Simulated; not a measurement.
# CH₃SSb: a spread of methods and bases

Aim: run CH₃SSb under a spread of inputs, and see what each costs and gives.

Computed with an electronic-structure code, Gaussian basis. Level: the settings change from run to run.

## (1) The geometry

An earlier PBE0-D4 in a triple-zeta def2 set relaxation fixed the geometry. Sb takes a core potential in def2 sets; no spin-orbit term is included.

SMILES `S=[CH][SbH2]`, 6 atoms, charge 0, spin multiplicity 1.

Atoms are counted from 1 here; the program's logs count them from 0.

Bond lengths: S1–C2 1.604 Å, C2–Sb3 2.158 Å, C2–H4 1.093 Å, Sb3–H5 1.711 Å, Sb3–H6 1.702 Å. Angles: S1–C2–Sb3 124.9°, S1–C2–H4 120.0°, Sb3–C2–H4 114.9°, C2–Sb3–H5 93.6°, C2–Sb3–H6 93.3°, H5–Sb3–H6 92.6°.

## (2) wB97X-V/def2-TZVP

Options: charge -1, multiplicity 2, high accuracy.

in.yaml reads:

```yaml
crystal:
  periodic: [false, false, false]
  atoms:
    - {symbol: S, position_ang: [-1.227454, -1.652047, 0.934729]}
    - {symbol: C, position_ang: [-0.077434, -0.963969, 0.053554]}
    - {symbol: Sb, position_ang: [0.769204, 0.984721, 0.430767]}
    - {symbol: H, position_ang: [0.396693, -1.522461, -0.758136]}
    - {symbol: H, position_ang: [0.936427, 1.353507, -1.231372]}
    - {symbol: H, position_ang: [-0.755238, 1.736250, 0.524358]}
basis:
  gaussian: {orbitals: def2-TZVP}
total_charge: -1
magnetization: {spin_polarized: true, initial_magnetization: 1}
hamiltonian: {xc: {name: wB97X-V}}
accuracy: high
```

The run is started by

```console
$ dft run in.yaml --threads 2 --pin off --events-out ev --progress --plain --max-ram 4352MiB
```

Log:

```text
Functional definition: wB97X-V
  name "wB97X-V"
  cite "Mardirossian & Head-Gordon, Phys. Chem. Chem. Phys. 16, 9904 (2014) doi:10.1039/C3CP54374A"
  cite "Becke, J. Chem. Phys. 107, 8554 (1997) doi:10.1063/1.475007"
  cite "Vydrov & Van Voorhis, J. Chem. Phys. 133, 244103 (2010) doi:10.1063/1.3521275"
  parameter omega = 0.3/bohr
  parameter cx = 0.167
  parameter cx1 = 0.603
  parameter cx2 = 1.194
  parameter css0 = 0.556
  parameter css1 = -0.257
  parameter cos0 = 1.219
  parameter cos1 = -1.850
  parameter b = 6.0
  parameter c = 0.01
  exchange = spin_sum(e_x_unif_sr(omega)*poly(b97_u_x, 1 - cx, cx1, cx2)) + cx*exact_x_sr(omega) + exact_x_lr(omega)
  correlation = spin_sum(e_c_pw_same_spin*poly(b97_u_same, css0, css1))
      + integral(e_c_pw_opposite_spin*poly(b97_u_opposite, cos0, cos1)) + vv10(b, c)
2532 factors; integrals over basis functions are off by at most 3.5e-9 eV
413 factors; integrals over basis functions are off by at most 2.0e-9 eV
mean field evaluation 1: about -18455.3287 eV, gradient 1.1e1 eV
mean field evaluation 2: about -18455.9516 eV, gradient 6.7e0 eV
mean field evaluation 4: about -18456.1540 eV, gradient 5.0e-1 eV
mean field evaluation 8: about -18456.2515 eV, gradient 6.4e-2 eV
mean field evaluation 16: about -18456.2517 eV, gradient 1.7e-3 eV
mean field evaluation 32: about -18456.2517 eV, gradient 4.6e-7 eV
mean field -18456.25173667 eV, -678.2547412260 hartree, gradient 6.3e-8 eV, S^2 0.756956; 0 other end points of the search recorded, 0 dependent functions left out
reference -18456.25173652 eV, -678.2547412205 hartree; 25, 24 occupied and 111, 112 virtual orbitals, 2532 factors
Total energy: -18456.25173652 eV, -678.2547412205 hartree
```

Run time: 43 s. Hardware: 2 threads of AMD EPYC 7B13, shared host; peak memory 1.1 GiB.

⟨S²⟩ 0.757.

## (3) B97M-V/def2-mTZVPP

Edit in.yaml of step 2 so:

```diff
@@ -10,6 +10,4 @@
 basis:
-  gaussian: {orbitals: def2-TZVP}
-total_charge: -1
-magnetization: {spin_polarized: true, initial_magnetization: 1}
-hamiltonian: {xc: {name: wB97X-V}}
-accuracy: high
+  gaussian: {orbitals: def2-mTZVPP}
+hamiltonian: {xc: {name: B97M-V}}
+output: {forces: true}
```

Launched as before.

Log:

```text
Functional definition: B97M-V
  name "B97M-V"
  cite "Mardirossian & Head-Gordon, J. Chem. Phys. 142, 074111 (2015) doi:10.1063/1.4907719"
  cite "Becke, J. Chem. Phys. 107, 8554 (1997) doi:10.1063/1.475007"
  cite "Vydrov & Van Voorhis, J. Chem. Phys. 133, 244103 (2010) doi:10.1063/1.3521275"
  # Of w^i u^j: cxij and so on, Table III.
  parameter cx00 = 1.000
  parameter cx01 = 1.308
  parameter cx02 = 1.901
  parameter cx10 = 0.416
  parameter cx11 = 3.070
  parameter css00 = 1.000
  parameter css02 = -1.855
  parameter css10 = -5.668
  parameter css32 = -20.497
  parameter css42 = -20.364
  parameter cos00 = 1.000
  parameter cos01 = 1.573
  parameter cos03 = -6.298
  parameter cos10 = 2.535
  parameter cos32 = -6.427
  parameter b = 6.0
  parameter c = 0.01
  gx(w, u) = cx00 + cx01*u + cx02*u^2 + (cx10 + cx11*u)*w
  gss(w, u) = css00 + css02*u^2 + css10*w + (css32*w^3 + css42*w^4)*u^2
  gos(w, u) = cos00 + cos01*u + cos03*u^3 + cos10*w + cos32*w^3*u^2
  exchange = spin_sum(e_x_unif_s*gx(b97_w, b97_u_x))
  correlation = spin_sum(e_c_pw_mod_same_spin*gss(b97_w, b97_u_same))
      + integral(e_c_pw_mod_opposite_spin*gos(b97_w_opposite, b97_u_opposite)) + vv10(b, c)
978 factors; their error is unknown
mean field evaluation 1: about -18449.8324 eV, gradient 4.5e1 eV
mean field evaluation 2: about -18430.9194 eV, gradient 8.4e1 eV
mean field evaluation 4: about -18454.8208 eV, gradient 9.5e0 eV
mean field evaluation 8: about -18455.1452 eV, gradient 2.4e-1 eV
mean field evaluation 16: about -18455.1219 eV, gradient 3.3e-4 eV
mean field -18455.12191626 eV, -678.2132210918 hartree, gradient 1.6e-5 eV, S^2 0.000000; 0 other end points of the search recorded, 0 dependent functions left out
the calculation of the forces begins
reference -18455.12197456 eV, -678.2132232342 hartree; 24, 24 occupied and 73, 73 virtual orbitals, 978 factors
Total energy: -18455.12197456 eV, -678.2132232342 hartree
Atom 0 at    -1.227454    -1.652047     0.934729 Å, force    -0.376197    -0.248684     0.293183 eV/Å
Atom 1 at    -0.077434    -0.963969     0.053554 Å, force     0.331348    -0.005717    -0.416050 eV/Å
Atom 2 at     0.769204     0.984721     0.430767 Å, force     0.176544     0.133418     0.149160 eV/Å
Atom 3 at     0.396693    -1.522461    -0.758136 Å, force    -0.052729     0.029117     0.084496 eV/Å
Atom 4 at     0.936427     1.353507    -1.231372 Å, force     0.020333     0.035962    -0.117785 eV/Å
Atom 5 at    -0.755238     1.736250     0.524358 Å, force    -0.099300     0.055904     0.006996 eV/Å
Dipole moment:     0.314063     0.203477    -0.140727 e Å
```

Run time: 3.8 s. Hardware: 2 threads of AMD EPYC 7B13, shared host.

Largest force 0.538 eV/Å, dipole 1.92 D.

## (4) PBE-QIDH/def2-TZVP

Edit in.yaml of step 3 so:

```diff
@@ -10,4 +10,4 @@
 basis:
-  gaussian: {orbitals: def2-mTZVPP}
-hamiltonian: {xc: {name: B97M-V}}
+  gaussian: {orbitals: def2-TZVP}
+hamiltonian: {xc: {name: PBE-QIDH}}
 output: {forces: true}
```

Launched as before.

Log:

```text
Functional definition: PBE-QIDH
  name "PBE-QIDH"
  cite "Brémond, Sancho-García, Pérez-Jiménez & Adamo, J. Chem. Phys. 141, 031101 (2014) doi:10.1063/1.4890314"
  cite "Perdew, Burke & Ernzerhof, Phys. Rev. Lett. 77, 3865 (1996) doi:10.1103/PhysRevLett.77.3865"
  parameter a = 3^(-1/3)
  parameter c = 1/3
  exchange = (1 - a)*pbe_x + a*exact_x
  correlation = (1 - c)*pbe_c + c*(mp2_os + mp2_ss)
1030 factors; integrals over basis functions are off by at most 1.1e-3 eV
mean field evaluation 1: about -18436.8678 eV, gradient 1.9e1 eV
mean field evaluation 2: about -18437.0219 eV, gradient 1.8e1 eV
mean field evaluation 4: about -18438.0913 eV, gradient 3.7e0 eV
mean field evaluation 8: about -18438.1361 eV, gradient 3.0e-1 eV
mean field evaluation 16: about -18438.1369 eV, gradient 1.4e-3 eV
mean field -18438.13694853 eV, -677.5890350405 hartree, gradient 2.9e-6 eV, S^2 0.000000; 0 other end points of the search recorded, 0 dependent functions left out
10 core orbitals not correlated: weight in the atoms' cores, before any rotation towards them, 1.000 or more for the frozen orbitals, at most 0.000 for the correlated occupied ones
reference -18438.13696026 eV, -677.5890354714 hartree; 14, 14 occupied and 112, 112 virtual orbitals, 1030 factors
second order -20.77120330 eV of doubles, -0.00000000 eV of singles
the calculation of the forces begins
Total energy: -18445.06069469 eV, -677.8434780188 hartree
Atom 0 at    -1.227454    -1.652047     0.934729 Å, force     0.048508     0.052234    -0.035307 eV/Å
Atom 1 at    -0.077434    -0.963969     0.053554 Å, force     0.138845     0.084331    -0.042331 eV/Å
Atom 2 at     0.769204     0.984721     0.430767 Å, force    -0.289359    -0.036708    -0.235699 eV/Å
Atom 3 at     0.396693    -1.522461    -0.758136 Å, force    -0.079062     0.052005     0.095187 eV/Å
Atom 4 at     0.936427     1.353507    -1.231372 Å, force    -0.022311    -0.054427     0.226917 eV/Å
Atom 5 at    -0.755238     1.736250     0.524358 Å, force     0.203378    -0.097435    -0.008767 eV/Å
Dipole moment:     0.276539     0.185955    -0.161160 e Å
```

It took 7.5 s on 2 threads of AMD EPYC 7B13, shared host; peak memory 0.47 GiB.

Largest force 0.375 eV/Å, dipole 1.78 D.

## (5) B97M-V/def2-TZVPP

This run has unrestricted orbitals.

Edit in.yaml of step 4 so:

```diff
@@ -10,4 +10,4 @@
 basis:
-  gaussian: {orbitals: def2-TZVP}
-hamiltonian: {xc: {name: PBE-QIDH}}
-output: {forces: true}
+  gaussian: {orbitals: def2-TZVPP}
+magnetization: {spin_polarized: true, initial_magnetization: 0}
+hamiltonian: {xc: {name: B97M-V}}
```

Launched as before.

Log:

```text
Functional definition: B97M-V
  name "B97M-V"
  cite "Mardirossian & Head-Gordon, J. Chem. Phys. 142, 074111 (2015) doi:10.1063/1.4907719"
  cite "Becke, J. Chem. Phys. 107, 8554 (1997) doi:10.1063/1.475007"
  cite "Vydrov & Van Voorhis, J. Chem. Phys. 133, 244103 (2010) doi:10.1063/1.3521275"
  # Of w^i u^j: cxij and so on, Table III.
  parameter cx00 = 1.000
  parameter cx01 = 1.308
  parameter cx02 = 1.901
  parameter cx10 = 0.416
  parameter cx11 = 3.070
  parameter css00 = 1.000
  parameter css02 = -1.855
  parameter css10 = -5.668
  parameter css32 = -20.497
  parameter css42 = -20.364
  parameter cos00 = 1.000
  parameter cos01 = 1.573
  parameter cos03 = -6.298
  parameter cos10 = 2.535
  parameter cos32 = -6.427
  parameter b = 6.0
  parameter c = 0.01
  gx(w, u) = cx00 + cx01*u + cx02*u^2 + (cx10 + cx11*u)*w
  gss(w, u) = css00 + css02*u^2 + css10*w + (css32*w^3 + css42*w^4)*u^2
  gos(w, u) = cos00 + cos01*u + cos03*u^3 + cos10*w + cos32*w^3*u^2
  exchange = spin_sum(e_x_unif_s*gx(b97_w, b97_u_x))
  correlation = spin_sum(e_c_pw_mod_same_spin*gss(b97_w, b97_u_same))
      + integral(e_c_pw_mod_opposite_spin*gos(b97_w_opposite, b97_u_opposite)) + vv10(b, c)
1024 factors; their error is unknown
mean field evaluation 1: about -18449.0808 eV, gradient 3.5e1 eV
mean field evaluation 2: about -18425.6917 eV, gradient 6.9e1 eV
mean field evaluation 4: about -18455.3436 eV, gradient 5.5e0 eV
mean field evaluation 8: about -18455.5286 eV, gradient 1.5e-1 eV
mean field evaluation 16: about -18455.5122 eV, gradient 5.6e-4 eV
mean field -18455.51216987 eV, -678.2275626473 hartree, gradient 5.0e-5 eV, S^2 0.000000; 0 other end points of the search recorded, 0 dependent functions left out
reference -18455.51222730 eV, -678.2275647577 hartree; 24, 24 occupied and 141, 141 virtual orbitals, 1024 factors
Total energy: -18455.51222730 eV, -678.2275647577 hartree
```

Wall time 10 s (2 threads of AMD EPYC 7B13, shared host).

⟨S²⟩ 0.000.

## (6) r2SCANh/def2-SVPD

This run has coordinates scaled by 1.25, D3(BJ) dispersion, high accuracy.

in.yaml reads:

```yaml
crystal:
  periodic: [false, false, false]
  atoms:
    - {symbol: S, position_ang: [-1.534318, -2.065058, 1.168412]}
    - {symbol: C, position_ang: [-0.096792, -1.204962, 0.066942]}
    - {symbol: Sb, position_ang: [0.961505, 1.230901, 0.538459]}
    - {symbol: H, position_ang: [0.495867, -1.903077, -0.947671]}
    - {symbol: H, position_ang: [1.170534, 1.691884, -1.539215]}
    - {symbol: H, position_ang: [-0.944047, 2.170313, 0.655447]}
basis:
  gaussian: {orbitals: def2-SVPD}
hamiltonian: {xc: {name: r2SCANh}, dispersion: d3bj}
accuracy: high
output: {forces: true}
```

Same command.

Log:

```text
Warning: the engine holds no damping parameters fitted to this dispersion correction and functional, so the run takes those fitted to r2scanh beside the three-body term, which d3bj leaves out (hamiltonian.dispersion, under Limitations)
Functional definition: r2SCANh
  name "r2SCANh"
  cite "Bursch, Neugebauer, Ehlert & Grimme, J. Chem. Phys. 156, 134105 (2022) doi:10.1063/5.0086040"
  cite "Furness, Kaplan, Ning, Perdew & Sun, J. Phys. Chem. Lett. 11, 8208 (2020) doi:10.1021/acs.jpclett.0c02405"
  cite "Furness, Kaplan, Ning, Perdew & Sun, J. Phys. Chem. Lett. 11, 9248 (2020) doi:10.1021/acs.jpclett.0c03077"
  parent r2scan
  parameter a = 0.1
  parameter k0 = 0.174
  parameter k1 = 0.065
  parameter a1 = 4.9479
  exchange = (1 - a)*r2scan_x(k0 = k0, k1 = k1, a1 = a1) + a*exact_x
  correlation = r2scan_c
2228 factors; integrals over basis functions are off by at most 3.6e-9 eV
mean field evaluation 1: about -18447.0319 eV, gradient 2.0e1 eV
mean field evaluation 2: about -18432.4566 eV, gradient 5.8e1 eV
mean field evaluation 4: about -18448.4941 eV, gradient 1.2e1 eV
mean field evaluation 8: about -18448.9128 eV, gradient 8.0e-1 eV
mean field evaluation 16: about -18448.9151 eV, gradient 3.2e-4 eV
mean field -18448.91513457 eV, -677.9851260716 hartree, gradient 1.5e-8 eV, S^2 0.000000; 0 other end points of the search recorded, 0 dependent functions left out
the calculation of the forces begins
reference -18448.91513551 eV, -677.9851261060 hartree; 24, 24 occupied and 79, 79 virtual orbitals, 2228 factors
Total energy: -18448.96117263 eV, -677.9868179390 hartree
Atom 0 at    -1.534318    -2.065058     1.168412 Å, force     4.714470     2.761571    -3.626937 eV/Å
Atom 1 at    -0.096792    -1.204962     0.066942 Å, force    -1.781974    -2.618426     0.718758 eV/Å
Atom 2 at     0.961505     1.230901     0.538459 Å, force    -2.960718    -0.367148    -2.611617 eV/Å
Atom 3 at     0.495867    -1.903077    -0.947671 Å, force    -1.994510     2.028564     3.222488 eV/Å
Atom 4 at     1.170534     1.691884    -1.539215 Å, force    -0.334960    -0.595703     2.521825 eV/Å
Atom 5 at    -0.944047     2.170313     0.655447 Å, force     2.357691    -1.208859    -0.224517 eV/Å
Dipole moment:     0.612984     0.428771    -0.083829 e Å
```

It took 9 s on 2 threads of AMD EPYC 7B13, shared host; peak memory 0.47 GiB.

Largest force 6.558 eV/Å, dipole 3.62 D.

## (7) wB97/def2-TZVP

This run has charge +1, multiplicity 2.

in.yaml reads:

```yaml
crystal:
  periodic: [false, false, false]
  atoms:
    - {symbol: S, position_ang: [-1.227454, -1.652047, 0.934729]}
    - {symbol: C, position_ang: [-0.077434, -0.963969, 0.053554]}
    - {symbol: Sb, position_ang: [0.769204, 0.984721, 0.430767]}
    - {symbol: H, position_ang: [0.396693, -1.522461, -0.758136]}
    - {symbol: H, position_ang: [0.936427, 1.353507, -1.231372]}
    - {symbol: H, position_ang: [-0.755238, 1.736250, 0.524358]}
basis:
  gaussian: {orbitals: def2-TZVP}
total_charge: 1
magnetization: {spin_polarized: true, initial_magnetization: 1}
hamiltonian: {xc: {name: wB97}}
```

Same command.

Log:

```text
Functional definition: wB97
  name "wB97"
  cite "Chai & Head-Gordon, J. Chem. Phys. 128, 084106 (2008) doi:10.1063/1.2834918"
  cite "Becke, J. Chem. Phys. 107, 8554 (1997) doi:10.1063/1.475007"
  parameter omega = 0.4/bohr
  parameter cx1 = 1.13116
  parameter cx2 = -2.74915
  parameter cx3 = 12.0900
  parameter cx4 = -5.71642
  parameter css1 = -2.55352
  parameter css2 = 11.8926
  parameter css3 = -26.9452
  parameter css4 = 17.0927
  parameter cos1 = 3.99051
  parameter cos2 = -17.0066
  parameter cos3 = 1.07292
  parameter cos4 = 8.88211
  # The coefficients of nought are those of the uniform gas.
  exchange = spin_sum(e_x_unif_sr(omega)*poly(b97_u_x, 1, cx1, cx2, cx3, cx4)) + exact_x_lr(omega)
  correlation = spin_sum(e_c_pw_same_spin*poly(b97_u_same, 1, css1, css2, css3, css4))
      + integral(e_c_pw_opposite_spin*poly(b97_u_opposite, 1, cos1, cos2, cos3, cos4))
956 factors; their error is unknown
306 factors; integrals over basis functions are off by at most 2.9e-5 eV
mean field evaluation 1: about -18445.1729 eV, gradient 2.9e1 eV
mean field evaluation 2: about -18445.8110 eV, gradient 3.0e1 eV
mean field evaluation 4: about -18450.1094 eV, gradient 2.5e0 eV
mean field evaluation 8: about -18450.3382 eV, gradient 4.0e-1 eV
mean field evaluation 16: about -18450.3325 eV, gradient 1.4e-2 eV
mean field -18450.33248111 eV, -678.0372125961 hartree, gradient 4.5e-5 eV, S^2 0.767591; 0 other end points of the search recorded, 0 dependent functions left out
reference -18450.33247091 eV, -678.0372122215 hartree; 24, 23 occupied and 112, 113 virtual orbitals, 956 factors
Total energy: -18450.33247091 eV, -678.0372122215 hartree
```

Wall time 11 s (2 threads of AMD EPYC 7B13, shared host); peak memory 0.41 GiB.

⟨S²⟩ 0.768.

## (8) B3LYP5/def2-SVPD

Set apart from the defaults: a point charge of 2.00 e beside it.

Edit in.yaml of step 7 so:

```diff
@@ -10,5 +10,4 @@
 basis:
-  gaussian: {orbitals: def2-TZVP}
-total_charge: 1
-magnetization: {spin_polarized: true, initial_magnetization: 1}
-hamiltonian: {xc: {name: wB97}}
+  gaussian: {orbitals: def2-SVPD, point_charges: [{charge: 2.00, position_ang: [4.517, -0.863, 0.498]}]}
+hamiltonian: {xc: {name: B3LYP5}}
+output: {forces: true}
```

Launched as before.

Log:

```text
Functional definition: B3LYP5
  name "B3LYP5"
  cite "Stephens, Devlin, Chabalowski & Frisch, J. Phys. Chem. 98, 11623 (1994) doi:10.1021/j100096a001"
  cite "Becke, Phys. Rev. A 38, 3098 (1988) doi:10.1103/PhysRevA.38.3098"
  cite "Lee, Yang & Parr, Phys. Rev. B 37, 785 (1988) doi:10.1103/PhysRevB.37.785"
  cite "Vosko, Wilk & Nusair, Can. J. Phys. 58, 1200 (1980) doi:10.1139/p80-159"
  parameter a0 = 0.2
  parameter ax = 0.72
  parameter ac = 0.81
  exchange = (1 - a0 - ax)*slater_x + ax*b88_x + a0*exact_x
  correlation = (1 - ac)*vwn5_c + ac*lyp_c
1100 factors; integrals over basis functions are off by at most 9.9e-4 eV
mean field evaluation 1: about -18446.8079 eV, gradient 4.4e1 eV
mean field evaluation 2: about -18431.7072 eV, gradient 7.9e1 eV
mean field evaluation 4: about -18451.6946 eV, gradient 4.5e0 eV
mean field evaluation 8: about -18451.7921 eV, gradient 8.5e-2 eV
mean field evaluation 16: about -18451.7922 eV, gradient 8.6e-5 eV
mean field -18451.79215517 eV, -678.0908546285 hartree, gradient 2.6e-5 eV, S^2 0.000000; 0 other end points of the search recorded, 0 dependent functions left out
the calculation of the forces begins
reference -18451.79241730 eV, -678.0908642617 hartree; 24, 24 occupied and 79, 79 virtual orbitals, 1100 factors
Total energy: -18451.79241730 eV, -678.0908642617 hartree
Atom 0 at    -1.227454    -1.652047     0.934729 Å, force    -0.289466    -0.044001     0.101533 eV/Å
Atom 1 at    -0.077434    -0.963969     0.053554 Å, force    -0.052022    -0.305183     0.320261 eV/Å
Atom 2 at     0.769204     0.984721     0.430767 Å, force     1.003783    -0.612701    -0.509210 eV/Å
Atom 3 at     0.396693    -1.522461    -0.758136 Å, force     0.181823    -0.160395    -0.428325 eV/Å
Atom 4 at     0.936427     1.353507    -1.231372 Å, force     0.115766     0.041857    -0.054779 eV/Å
Atom 5 at    -0.755238     1.736250     0.524358 Å, force     0.275922     0.288291     0.456511 eV/Å
Dipole moment:    -1.082514     0.323997    -0.116329 e Å
```

Run time: 2.1 s. Hardware: 2 threads of AMD EPYC 7B13, shared host.

Largest force 1.282 eV/Å, dipole 5.46 D.

## (9) RPA/def2-TZVPP

Options: high accuracy.

Edit in.yaml of step 8 so:

```diff
@@ -10,4 +10,5 @@
 basis:
-  gaussian: {orbitals: def2-SVPD, point_charges: [{charge: 2.00, position_ang: [4.517, -0.863, 0.498]}]}
-hamiltonian: {xc: {name: B3LYP5}}
-output: {forces: true}
+  gaussian: {orbitals: def2-TZVPP}
+hamiltonian: {xc: {name: HF}}
+correlation: {method: rpa}
+accuracy: high
```

Launched as before.

Log:

```text
Functional definition: HF
  name "HF"
  cite "Fock, Z. Phys. 61, 126 (1930) doi:10.1007/BF01340294"
  parent pbe
  exchange = exact_x
  correlation = 0
2931 factors; integrals over basis functions are off by at most 3.9e-9 eV
mean field evaluation 1: about -18403.6330 eV, gradient 1.6e1 eV
mean field evaluation 2: about -18403.7923 eV, gradient 1.6e1 eV
mean field evaluation 4: about -18405.0456 eV, gradient 2.6e0 eV
mean field evaluation 8: about -18405.0812 eV, gradient 2.5e-1 eV
mean field evaluation 16: about -18405.0822 eV, gradient 6.6e-7 eV
mean field -18405.08220585 eV, -676.3742956523 hartree, gradient 3.6e-8 eV, S^2 0.000000; 1 other end points of the search recorded, 0 dependent functions left out; unrestricted orbitals would lower it
10 core orbitals not correlated: weight in the atoms' cores, before any rotation towards them, 1.000 or more for the frozen orbitals, at most 0.000 for the correlated occupied ones
reference -18405.08220585 eV, -676.3742956523 hartree; 14, 14 occupied and 141, 141 virtual orbitals, 2931 factors
Total energy: -18425.79670567 eV, -677.1355394797 hartree
```

It took 12 s on 2 threads of AMD EPYC 7B13, shared host; peak memory 0.97 GiB.

## (10) All runs side by side

```
             level  charge  multiplicity               geometry  functions  energy (eV)   time
 wB97X-V/def2-TZVP      -1             2                relaxed        136   -18456.252   43 s
B97M-V/def2-mTZVPP       0             1                relaxed         97   -18455.122  3.8 s
PBE-QIDH/def2-TZVP       0             1                relaxed        136   -18445.061  7.5 s
 B97M-V/def2-TZVPP       0             1                relaxed        165   -18455.512   10 s
 r2SCANh/def2-SVPD       0             1                 scaled        103   -18448.961    9 s
    wB97/def2-TZVP       1             2                relaxed        136   -18450.332   11 s
  B3LYP5/def2-SVPD       0             1  relaxed, point charge        103   -18451.792  2.1 s
    RPA/def2-TZVPP       0             1                relaxed        165   -18425.797   12 s
```

## (11) What came out

```
                                         quantity                    value
                                             runs                        8
                                         quickest  B3LYP5/def2-SVPD, 2.1 s
                                          slowest  wB97X-V/def2-TZVP, 43 s
spread of total energies, same state and geometry                  29.7 eV
                  dipole, same state and geometry           1.78 to 1.92 D
```

**Reading.** Run time spans a factor of 20, from B3LYP5/def2-SVPD to wB97X-V/def2-TZVP. The jobs differ in tasks and options as well as level. The totals spread over 30 eV; they can't be compared across methods or bases. At the PBE0-D4/def2-TZVP geometry and in the same state, runs without warnings or point charges leave forces up to 0.54 eV/Å (B97M-V/def2-mTZVPP), against 6.6 eV/Å where the atoms were moved.
